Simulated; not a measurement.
# AlCu3: symmetry broken, then relaxed, part 2 of 2

Aim: for AlCu3, disturb the structure and relax it again.

DFT PBEsol, scalar-relativistic, plane waves, PAW.

### 5 Relaxing from there

input.yaml

```yaml
crystal:
  lattice:
    - [3.1180258987, -0.0442089855, 0.1174445055]
    - [-0.0442089855, 4.2408537828, 0.069436229]
    - [0.1174445055, 0.069436229, 3.5367315461]
  atoms:
    - { symbol: Al, position: [-0.0021043419, -0.0013604888, 0.0015532562] }
    - { symbol: Cu, position: [0.502184791, 0.4981078014, -0.0040033345] }
    - { symbol: Cu, position: [0.4984022544, 0.0027099298, 0.5026853318] }
    - { symbol: Cu, position: [0.0015172965, 0.5005427576, 0.4997647464] }
basis:
  ecutwfc: 420
kpoints:
  mp_grid: { grid: [10, 10, 10] }
hamiltonian:
  xc: pbesol
scf:
  occupations: { method: gaussian, width: 0.15 }
output:
  forces: true
  stress: true
  eigenvalues: true
relax:
  adjacent_minimum: "off"
  f_tol: 0.01
  max_steps: 80
  cell: { stress_tol: 0.1 }
```

Launch:

```console
dft run input.yaml --threads 2 --pin off --max-ram 5120MiB --backend cpu --events-out ev --progress --plain --runs-dir out
```

What it wrote:

```text
Warning: RAYON_NUM_THREADS=2 ignored (pool sized by the plan → 2); use --threads N
Engine: dft, x86_64-unknown-linux-gnu
Pseudopotentials: kind: paw
Pseudopotential: Al, paw, valence charge 3, recommended cutoff 420 eV (normal), Al.paw
Pseudopotential: Cu, paw, valence charge 19, recommended cutoff 420 eV (normal), Cu.paw
Functional definition: PBEsol
  exchange = pbesol_x
  correlation = pbesol_c
Crystal: 4 atoms, lattice volume = 46.685 Å³
Basis set: ecut = 420 eV, 911 PW (Γ), exchange–correlation on 48×60×48 points (8 copies of the dense FFT grid, shifted against one another)
Bands: 36, of which v1, the nominal top of the filled ones, is band 30 counted from 1 (29 counted from 0)
Symmetry: 1 space group operations
Space group: P1 (ITA 1), of the structure as read, at distance tolerance 3.6e-5 Å
k-points: 504 of 1000 (time reversal used)
Non-local potential: Al, projectors of the file, l = 0: 2, l = 1: 2, l = 2: 1
Non-local potential: Cu, projectors of the file, l = 0: 3, l = 1: 2, l = 2: 3, l = 3: 1
PAW form: soft (Blöchl's): semilocal exchange-correlation on the pseudo side does not see the compensation charge
PAW frozen core: Al, regenerated for the run's functional, and the local potential with it (the file was generated under x = pbe(κ = 0.804, μ = 0.2195149727645171), c = pbe(β = 0.06672455060314922))
PAW frozen core: Cu, regenerated for the run's functional, and the local potential with it (the file was generated under x = pbe(κ = 0.804, μ = 0.2195149727645171), c = pbe(β = 0.06672455060314922))
PAW one-centre angular grid: Al, 110 points (default); XC on 64 Gauss nodes
PAW one-centre angular grid: Cu, 590 points (default); XC on 64 Gauss nodes
Initial density: superposition of atomic densities (neutral atoms: chi_scale 0, normalization atom), corrected by the library's trained network
Initial wavefunctions: pseudopotential atomic-orbital guess
Functional: x = pbesol(κ = 0.804, μ = 0.12345679012345678), c = pbesol(β = 0.046)
SCF iter   1: F=—  HF=-20290.882525 eV  |F-HF|=—  |Δ(HF+E_count)|=         —  Δρ=1.21e-2  dr2=3.30e-2  ethr=1.77e-3  ⟨swp⟩=5.2  Hψ=63347  notcnv=0  defer=18
preconditioner: auto → Kerker (q_TF=auto, 2.845 Å⁻¹)  [metal: Δε(μ)=0.017 eV  Ē_g=9.023 eV  σ=0.150 eV  W_gap=0.06  n_scr=18 (ndim 8)  ℏωp=32.6 eV  f_vac=0.000  D(μ)=1.07/eV (n_scr^D=6)]
SCF iter   2: F=—  HF=-20290.874288 eV  |F-HF|=—  |Δ(HF+E_count)|=   8.24e-3  Δρ=1.14e-3  dr2=5.44e-4  ethr=5.50e-5  ⟨swp⟩=2.0  Hψ=31379  notcnv=0  defer=26
SCF iter   3: F=—  HF=-20290.873908 eV  |F-HF|=—  |Δ(HF+E_count)|=   3.80e-4  Δρ=1.28e-3  dr2=4.79e-4  ethr=9.07e-7  ⟨swp⟩=2.0  Hψ=31123  notcnv=0  defer=26
SCF iter   4: F=—  HF=-20290.873762 eV  |F-HF|=—  |Δ(HF+E_count)|=   1.46e-4  Δρ=3.57e-4  dr2=4.75e-5  ethr=7.98e-7  ⟨swp⟩=2.3  Hψ=25842  notcnv=0  defer=26
SCF iter   5: F=—  HF=-20290.873720 eV  |F-HF|=—  |Δ(HF+E_count)|=   4.25e-5  Δρ=2.32e-4  dr2=3.00e-5  ethr=7.91e-8  ⟨swp⟩=2.0  Hψ=26206  notcnv=0  defer=26
SCF iter   6: F=—  HF=-20290.873713 eV  |F-HF|=—  |Δ(HF+E_count)|=   6.65e-6  Δρ=4.97e-5  dr2=2.67e-6  ethr=5.00e-8  ⟨swp⟩=2.4  Hψ=26202  notcnv=0  defer=26
SCF iter   7: F=—  HF=-20290.873713 eV  |F-HF|=—  |Δ(HF+E_count)|=   5.59e-7  Δρ=1.76e-5  dr2=2.55e-7  ethr=4.45e-9  ⟨swp⟩=2.2  Hψ=25435  notcnv=0  defer=26
SCF iter   8: F=-20290.873713 eV  HF=-20290.873713 eV  |F-HF|=2.29e-8  |Δ(HF+E_count)|=   3.13e-8  Δρ=7.46e-6  dr2=2.05e-8  ethr=1.67e-10  ⟨swp⟩=7.2  Hψ=77633  notcnv=0
SCF 1 converged in 8 iterations: F = -20290.873713 eV  dr2 = 2.05e-8
relax step   1: F+E_penalty+E_count = -20290.87371259 eV  Δ(F+E_penalty+E_count) = +0.000e0 eV  max|allowed force component| = 1.676e-1 eV/Å  Δτ_max = 0.0000 Å  P = +9.719 GPa  Ω = 46.685 Å³  (8 SCF iters, dr2 threshold 1.00e-7 eV, accepted)
Crystal: 4 atoms, lattice volume = 46.933 Å³
Basis set: ecut = 420 eV, 917 PW (Γ), exchange–correlation on 48×60×48 points (8 copies of the dense FFT grid, shifted against one another)
Initial density: handed on by an earlier stage of this run
Initial wavefunctions: those handed on with the density
iter 1 solved again at ethr=1.00e-5 eV; its pass at ethr=3.10e-3 eV (dr2=6.00e-3 eV) is discarded
SCF iter   1: F=—  HF=-20291.301210 eV  |F-HF|=—  |Δ(HF+E_count)|=         —  Δρ=4.95e-3  dr2=6.06e-3  ethr=1.00e-5  ⟨swp⟩=2.5  Hψ=109111  notcnv=0
preconditioner: auto → Kerker (q_TF=auto, 2.842 Å⁻¹)  [metal: Δε(μ)=0.012 eV  Ē_g=9.051 eV  σ=0.150 eV  W_gap=0.04  n_scr=18 (ndim 8)  ℏωp=32.5 eV  f_vac=0.001  D(μ)=1.27/eV (n_scr^D=6)]
SCF iter   2: F=—  HF=-20291.300258 eV  |F-HF|=—  |Δ(HF+E_count)|=   9.53e-4  Δρ=2.14e-3  dr2=1.09e-3  ethr=1.00e-5  ⟨swp⟩=2.4  Hψ=25763  notcnv=0
SCF iter   3: F=—  HF=-20291.300104 eV  |F-HF|=—  |Δ(HF+E_count)|=   1.53e-4  Δρ=1.16e-3  dr2=4.67e-4  ethr=1.82e-6  ⟨swp⟩=2.1  Hψ=25781  notcnv=0
SCF iter   4: F=—  HF=-20291.300039 eV  |F-HF|=—  |Δ(HF+E_count)|=   6.53e-5  Δρ=2.92e-4  dr2=2.97e-5  ethr=7.78e-7  ⟨swp⟩=2.6  Hψ=27141  notcnv=0
SCF iter   5: F=—  HF=-20291.299997 eV  |F-HF|=—  |Δ(HF+E_count)|=   4.22e-5  Δρ=1.44e-4  dr2=6.35e-6  ethr=4.94e-8  ⟨swp⟩=2.1  Hψ=26730  notcnv=0
SCF iter   6: F=—  HF=-20291.299996 eV  |F-HF|=—  |Δ(HF+E_count)|=   5.68e-7  Δρ=7.17e-5  dr2=1.51e-6  ethr=1.06e-8  ⟨swp⟩=2.0  Hψ=31649  notcnv=0
SCF iter   7: F=-20291.299996 eV  HF=-20291.299996 eV  |F-HF|=5.64e-8  |Δ(HF+E_count)|=   5.39e-7  Δρ=1.79e-5  dr2=1.12e-7  ethr=6.67e-10  ⟨swp⟩=6.1  Hψ=86341  notcnv=0
SCF 2 converged in 7 iterations: F = -20291.299996 eV  dr2 = 1.12e-7
relax step   2: F+E_penalty+E_count = -20291.29999578 eV  Δ(F+E_penalty+E_count) = -4.263e-1 eV  max|allowed force component| = 1.044e-1 eV/Å  Δτ_max = 0.0055 Å  P = +5.603 GPa  Ω = 46.933 Å³  energy of the carried Pulay correction = -1.534e-4 eV  (7 SCF iters, dr2 threshold 4.00e-7 eV, accepted)
Crystal: 4 atoms, lattice volume = 47.043 Å³
Basis set: ecut = 420 eV, 931 PW (Γ), exchange–correlation on 48×60×48 points (8 copies of the dense FFT grid, shifted against one another)
iter 1 solved again at ethr=1.16e-5 eV; its pass at ethr=3.10e-3 eV (dr2=6.95e-3 eV) is discarded
SCF iter   1: F=—  HF=-20291.538517 eV  |F-HF|=—  |Δ(HF+E_count)|=         —  Δρ=5.82e-3  dr2=7.09e-3  ethr=1.16e-5  ⟨swp⟩=2.0  Hψ=117816  notcnv=0
preconditioner: auto → Kerker (q_TF=auto, 2.841 Å⁻¹)  [metal: Δε(μ)=0.011 eV  Ē_g=9.053 eV  σ=0.150 eV  W_gap=0.04  n_scr=18 (ndim 8)  ℏωp=32.5 eV  f_vac=0.001  D(μ)=1.20/eV (n_scr^D=6)]
SCF iter   2: F=—  HF=-20291.536913 eV  |F-HF|=—  |Δ(HF+E_count)|=   1.60e-3  Δρ=2.62e-3  dr2=1.27e-3  ethr=1.16e-5  ⟨swp⟩=2.2  Hψ=24591  notcnv=0
SCF iter   3: F=—  HF=-20291.536621 eV  |F-HF|=—  |Δ(HF+E_count)|=   2.92e-4  Δρ=1.06e-3  dr2=3.55e-4  ethr=2.12e-6  ⟨swp⟩=2.0  Hψ=26472  notcnv=0
SCF iter   4: F=—  HF=-20291.536554 eV  |F-HF|=—  |Δ(HF+E_count)|=   6.71e-5  Δρ=2.72e-4  dr2=2.16e-5  ethr=5.91e-7  ⟨swp⟩=2.4  Hψ=29000  notcnv=0
SCF iter   5: F=—  HF=-20291.536555 eV  |F-HF|=—  |Δ(HF+E_count)|=   9.80e-7  Δρ=1.02e-4  dr2=3.22e-6  ethr=3.59e-8  ⟨swp⟩=2.0  Hψ=26739  notcnv=0
SCF iter   6: F=—  HF=-20291.536554 eV  |F-HF|=—  |Δ(HF+E_count)|=   4.54e-7  Δρ=5.40e-5  dr2=9.04e-7  ethr=5.36e-9  ⟨swp⟩=2.0  Hψ=32531  notcnv=0
SCF iter   7: F=-20291.536554 eV  HF=-20291.536554 eV  |F-HF|=2.69e-8  |Δ(HF+E_count)|=   1.83e-7  Δρ=1.03e-5  dr2=4.64e-8  ethr=6.67e-10  ⟨swp⟩=6.4  Hψ=87806  notcnv=0
SCF 3 converged in 7 iterations: F = -20291.536554 eV  dr2 = 4.64e-8
relax step   3: F+E_penalty+E_count = -20291.53655387 eV  Δ(F+E_penalty+E_count) = -2.366e-1 eV  max|allowed force component| = 3.290e-2 eV/Å  Δτ_max = 0.0085 Å  P = +3.310 GPa  Ω = 47.043 Å³  energy of the carried Pulay correction = -2.213e-4 eV  (7 SCF iters, dr2 threshold 4.00e-7 eV, accepted)
[... from here on, the SCF cycles and remarks between the steps are left out ...]
relax step   4: F+E_penalty+E_count = -20291.60127086 eV  Δ(F+E_penalty+E_count) = -6.472e-2 eV  max|allowed force component| = 1.306e-2 eV/Å  Δτ_max = 0.0033 Å  P = +0.906 GPa  Ω = 47.582 Å³  energy of the carried Pulay correction = -5.518e-4 eV  (7 SCF iters, dr2 threshold 4.00e-7 eV, accepted)
relax step   5: F+E_penalty+E_count = -20291.60981807 eV  Δ(F+E_penalty+E_count) = -8.547e-3 eV  max|allowed force component| = 1.860e-4 eV/Å  Δτ_max = 0.0021 Å  P = -0.162 GPa  Ω = 47.767 Å³  energy of the carried Pulay correction = -6.638e-4 eV  (6 SCF iters, dr2 threshold 4.00e-7 eV, accepted)
relax step   6: F+E_penalty+E_count = -20291.61004673 eV  Δ(F+E_penalty+E_count) = -2.287e-4 eV  max|allowed force component| = 6.417e-5 eV/Å  Δτ_max = 0.0000 Å  P = +0.028 GPa  Ω = 47.723 Å³  energy of the carried Pulay correction = -6.371e-4 eV  (6 SCF iters, dr2 threshold 4.00e-7 eV, accepted)
relax step   7: F+E_penalty+E_count = -20291.62544637 eV  Δ(F+E_penalty+E_count) = -1.540e-2 eV  max|allowed force component| = 6.363e-5 eV/Å  Δτ_max = 0.0000 Å  P = +0.694 GPa  Ω = 47.723 Å³  stress off target by 1.72e0 GPa  SCF on the basis re-selected at this cell (its energy is not comparable with the rows above)  (8 SCF iters)
relax step   8: F+E_penalty+E_count = -20291.63043421 eV  Δ(F+E_penalty+E_count) = -4.988e-3 eV  max|allowed force component| = 6.374e-5 eV/Å  Δτ_max = 0.0000 Å  P = +0.138 GPa  Ω = 47.889 Å³  energy of the carried Pulay correction = -1.077e-4 eV  (6 SCF iters, dr2 threshold 4.00e-7 eV, accepted)
relax step   9: F+E_penalty+E_count = -20291.63448716 eV  Δ(F+E_penalty+E_count) = -4.053e-3 eV  max|allowed force component| = 3.479e-3 eV/Å  Δτ_max = 0.0005 Å  P = +0.102 GPa  Ω = 47.894 Å³  energy of the carried Pulay correction = -1.630e-4 eV  (6 SCF iters, dr2 threshold 4.00e-7 eV, accepted)
relax step  10: F+E_penalty+E_count = -20291.63573262 eV  Δ(F+E_penalty+E_count) = -1.245e-3 eV  max|allowed force component| = 3.602e-4 eV/Å  Δτ_max = 0.0005 Å  P = -0.001 GPa  Ω = 47.930 Å³  energy of the carried Pulay correction = -1.749e-4 eV  (6 SCF iters, dr2 threshold 4.00e-7 eV, accepted)
relax step  11: F+E_penalty+E_count = -20291.63584488 eV  Δ(F+E_penalty+E_count) = -1.123e-4 eV  max|allowed force component| = 2.483e-5 eV/Å  Δτ_max = 0.0000 Å  P = +0.002 GPa  Ω = 47.931 Å³  energy of the carried Pulay correction = -1.719e-4 eV  (6 SCF iters, dr2 threshold 3.62e-8 eV, accepted)
relax step  12: F+E_penalty+E_count = -20291.63592084 eV  Δ(F+E_penalty+E_count) = -7.596e-5 eV  max|allowed force component| = 8.828e-4 eV/Å  Δτ_max = 0.0001 Å  P = +0.007 GPa  Ω = 47.931 Å³  energy of the carried Pulay correction = -1.668e-4 eV  (8 SCF iters, accepted)
Basis set: ecut = 420 eV, 925 PW (Γ), exchange–correlation on 50×50×50 points (8 copies of the dense FFT grid, shifted against one another)
iter 1 solved again at ethr=1.43e-8 eV; its pass at ethr=3.10e-3 eV (dr2=8.60e-6 eV) is discarded
SCF iter   1: F=—  HF=-20291.636269 eV  |F-HF|=—  |Δ(HF+E_count)|=         —  Δρ=8.11e-4  dr2=6.99e-6  ethr=1.43e-8  ⟨swp⟩=3.0  Hψ=112311  notcnv=0
preconditioner: auto → Kerker (q_TF=auto, 2.832 Å⁻¹)  [metal: Δε(μ)=0.009 eV  Ē_g=8.977 eV  σ=0.150 eV  W_gap=0.03  n_scr=18 (ndim 8)  ℏωp=32.2 eV  f_vac=0.001  D(μ)=1.29/eV (n_scr^D=6)]
SCF iter   2: F=—  HF=-20291.636266 eV  |F-HF|=—  |Δ(HF+E_count)|=   3.23e-6  Δρ=4.16e-4  dr2=2.39e-6  ethr=1.16e-8  ⟨swp⟩=1.0  Hψ=18144  notcnv=0
SCF iter   3: F=—  HF=-20291.636262 eV  |F-HF|=—  |Δ(HF+E_count)|=   3.94e-6  Δρ=3.98e-5  dr2=2.38e-7  ethr=3.98e-9  ⟨swp⟩=2.4  Hψ=26559  notcnv=0
SCF iter   4: F=—  HF=-20291.636262 eV  |F-HF|=—  |Δ(HF+E_count)|=   1.11e-7  Δρ=3.30e-6  dr2=2.44e-9  ethr=3.97e-10  ⟨swp⟩=2.1  Hψ=29961  notcnv=0
SCF iter   5: F=—  HF=-20291.636262 eV  |F-HF|=—  |Δ(HF+E_count)|=   6.78e-9  Δρ=2.73e-6  dr2=4.23e-10  ethr=4.07e-12  ⟨swp⟩=2.0  Hψ=33283  notcnv=0
SCF iter   6: F=-20291.636262 eV  HF=-20291.636262 eV  |F-HF|=5.46e-11  |Δ(HF+E_count)|=  5.75e-10  Δρ=4.96e-7  dr2=6.03e-11  ethr=1.00e-12  ⟨swp⟩=4.0  Hψ=61953  notcnv=0
SCF 13 converged in 6 iterations: F = -20291.636262 eV  dr2 = 6.03e-11
relax step  13: F+E_penalty+E_count = -20291.63626210 eV  Δ(F+E_penalty+E_count) = -3.413e-4 eV  max|allowed force component| = 8.830e-4 eV/Å  Δτ_max = 0.0000 Å  P = +0.021 GPa  Ω = 47.931 Å³  stress off target by 6.78e-2 GPa  SCF on the basis re-selected at this cell (its energy is not comparable with the rows above)  (6 SCF iters)
basis re-selected at this cell: Δ(F+E_penalty+E_count) = -3.413e-4 eV, ΔP = +0.014 GPa vs the last step (what re-selecting the basis moved, of the pressure what is left beyond the Pulay correction that the steps carried, after the strain that the cell walked since its last selection, with what the two solves' SCF thresholds leave and, on support functions, any second-order correction that the steps lacked; it is no measure of the basis error at this ecutwfc). The dense FFT grid was sized anew with the basis: this SCF ran on 25×25×25 points, the steps before it on 24×25×25, so part of this shift can come from that change (see relax.cell in the input reference). This SCF's stress stands 6.78e-2 GPa from its target on what of the cell is left free (relax.cell.stress_tol is 1.00e-1 GPa) and its largest allowed force component is 8.83e-4 eV/Å (relax.f_tol is 1.00e-2 eV/Å): within both
SCF converged after 6 iterations
Free energy (F): -20291.636262 eV
Harris-Foulkes:  -20291.636262 eV  (|F-HF|=5.46e-11)
Internal energy: -20291.621702 eV  (E = F + TS)
E sigma→0 (E₀):  -20291.628982 eV
Entropy (-TS):   -0.014560 eV (-3.640 meV/atom)
Fermi energy:    15.399810 eV
--- Per-component energies (eV) ---
  E_band       = -1153.027300
  E_kinetic    = 926.459509
  E_local      = -13909.988218  (includes V_loc(G=0)·N_el)
  E_nonlocal   = 1179.928012
  E_hartree    = 6186.918772
  E_xc         = -309.163076
  E_vxc        = -378.877215  (∫ρ·V_xc dr)
  E_paw        = -5329.617435  (= ΣΔE_a)
  E_vpaw       = -1344.386811  (= ΣTr[D̂ρ^β])
  E_aug_tail   = 0.000736  (compensation charges beyond the density's cutoff)
  E_ewald      = -9036.797746
  E_core_change = 0.637746  (= ΣΔE_core)
  E_smearing   = -0.014560  (= −TS)
  E_closure    = 0.000000  (closes the sum)
  Σ components = -20291.636262   (vs F -20291.636262, Δ=0.00e0)
--- Forces (eV/Å), atoms counted from 1 ---
  atom   1  Al     0.00088297    -0.00064806     0.00083599
  atom   2  Cu    -0.00049320     0.00013545     0.00045035
  atom   3  Cu    -0.00074074     0.00013243    -0.00053263
  atom   4  Cu     0.00035095     0.00038018    -0.00075369
  max |Σ_I F_I| component: 3.24e-8 eV/Å
--- Stress (GPa, compression-positive) ---
        0.040524      -0.000170      -0.012777
       -0.000170       0.009590       0.053378
       -0.012777       0.053378       0.012777
  P = ⅓ Tr σ = 0.0210 GPa (0.210 kbar)
--- Band table (eV; the first three rows and the last of 504) ---
  k-point 0: bands = ["-97.4445", "-97.4328", "-97.4296", "-55.0082", "-55.0065", "-55.0062", "-54.9898", "-54.9871", "-54.9868", "-54.8694", "-54.8691", "-54.8666", "4.6328", "9.9562", "10.5367", "10.5397", "10.8160", "10.8166", "10.8173", "12.2404", "12.2429", "12.2516", "12.8948", "12.9049", "13.1333", "13.3684", "13.3764", "13.3773", "15.0436", "15.0490", "15.0987", "19.7723", "19.8092", "20.5256", "25.8883", "25.9022"]
  k-point 1: bands = ["-97.4442", "-97.4330", "-97.4297", "-55.0076", "-55.0057", "-55.0055", "-54.9900", "-54.9873", "-54.9870", "-54.8701", "-54.8698", "-54.8670", "4.7494", "9.9859", "10.4847", "10.6017", "10.8327", "10.8341", "10.8399", "12.2052", "12.2148", "12.2187", "12.8508", "12.9033", "13.0998", "13.2063", "13.2173", "13.3765", "14.4357", "15.3372", "15.3888", "19.8190", "20.1716", "21.0540", "25.1924", "25.2406"]
  k-point 2: bands = ["-97.4434", "-97.4336", "-97.4299", "-55.0059", "-55.0037", "-55.0036", "-54.9907", "-54.9880", "-54.9872", "-54.8724", "-54.8708", "-54.8681", "5.0962", "9.9605", "10.3619", "10.7793", "10.8801", "10.8830", "10.9042", "12.1087", "12.1155", "12.1528", "12.6987", "12.8983", "12.9087", "12.9189", "13.0075", "13.3767", "13.3863", "16.0277", "16.0758", "19.8862", "20.4195", "22.7921", "23.6216", "23.6727"]
  k-point 503: bands = ["-97.4372", "-97.4368", "-97.4328", "-55.0237", "-55.0221", "-55.0218", "-54.9659", "-54.9633", "-54.9629", "-54.9360", "-54.8504", "-54.8478", "8.9109", "10.2356", "10.2362", "10.2376", "11.7423", "11.7481", "11.7506", "12.3472", "12.3497", "12.3524", "12.3897", "12.3952", "12.3995", "12.4559", "12.4671", "13.1981", "13.1995", "13.2031", "13.8768", "16.7753", "17.1564", "17.1641", "17.1725", "31.9648"]
--- Relaxed structure (11 steps of the walk, 11 accepted, 2 SCFs on fresh bases) ---
  F+E_penalty+E_count = -20291.63626210 eV   max|allowed force component| = 8.830e-4 eV/Å   (the final SCF, on the basis selected at the relaxed cell)
  cell:  # Å, volume = 47.9307 Å³
    - [3.6261574282327986, -7.895753455029568e-5, 0.0004020070360494926]
    - [8.616821777598666e-5, 3.6361356493699004, -0.0011450617208129676]
    - [0.0001008185944415263, -0.0009359878933453969, 3.6351878582596484]
  atoms:
    - { symbol: Al, position: [-2.162530771086e-5, 1.9507836972016716e-5, -1.9491891274978727e-5] }
    - { symbol: Cu, position: [0.5000071807121074, 0.5000005297496645, -6.918705392702993e-6] }
    - { symbol: Cu, position: [0.5000179934385113, -9.464302597702608e-6, 0.5000083015546886] }
    - { symbol: Cu, position: [-3.5488429078231353e-6, 0.499989426715961, 0.500018108941979] }
```

Wall time 4.3 min (2 threads of Intel Xeon 6975P-C (Granite Rapids), shared host); peak memory 0.92 GiB.

The steps of the relaxation:

```
step  E - E(step 1) (eV/cell)  largest force component (eV/Å)  pressure (GPa)  volume (Å³)
   1                   0.0000                          0.1676            9.72        46.69
   2                  -0.4263                          0.1044            5.60        46.93
   3                  -0.6628                          0.0329            3.31        47.04
   4                  -0.7276                          0.0131            0.91        47.58
   5                  -0.7361                          0.0002           -0.16        47.77
   6                  -0.7363                          0.0001            0.03        47.72
   7                  -0.7517                          0.0001            0.69        47.72
   8                  -0.7567                          0.0001            0.14        47.89
   9                  -0.7608                          0.0035            0.10        47.89
  10                  -0.7620                          0.0004            0.00        47.93
  11                  -0.7621                          0.0000            0.00        47.93
  12                  -0.7622                          0.0009            0.01        47.93
  13                  -0.7625                          0.0009            0.02        47.93
```

Step 1 is the start. Steps 7, 13 each repeat the geometry before them on a plane-wave basis chosen anew, so the energy can jump there without any move.

|  | before | after | change |
| --- | --- | --- | --- |
| a (Å) | 3.121 | 3.626 | +16.2 % |
| b (Å) | 4.242 | 3.636 | -14.3 % |
| c (Å) | 3.539 | 3.635 | +2.7 % |
| α (°) | 87.96 | 90.03 | +2.4 % |
| β (°) | 85.96 | 89.99 | +4.7 % |
| γ (°) | 91.37 | 90.00 | -1.5 % |
| volume (Å³/atom) | 11.67 | 11.98 | +2.7 % |
| shortest distance (Å) | 2.264 | 2.567 | +13.4 % |
| space group (0.01 Å) | P1 | Pm-3m | changed |

### 6 Summary of results

What follows sums up all 2 parts. Changes of volume or cell count from the first structure of part 1.

```
                                 quantity                                      value
                  cost of the disturbance                             190.6 meV/atom
end of the relaxation, from the reference                              +0.0 meV/atom
                        final space group  Pm-3m (tolerance 0.05 Å; reference Pm-3m)
                            volume change                                    +0.05 %
```

The relaxation returns to the undisturbed structure, within 1.5 meV/atom: a sign of a true local minimum against this disturbance.
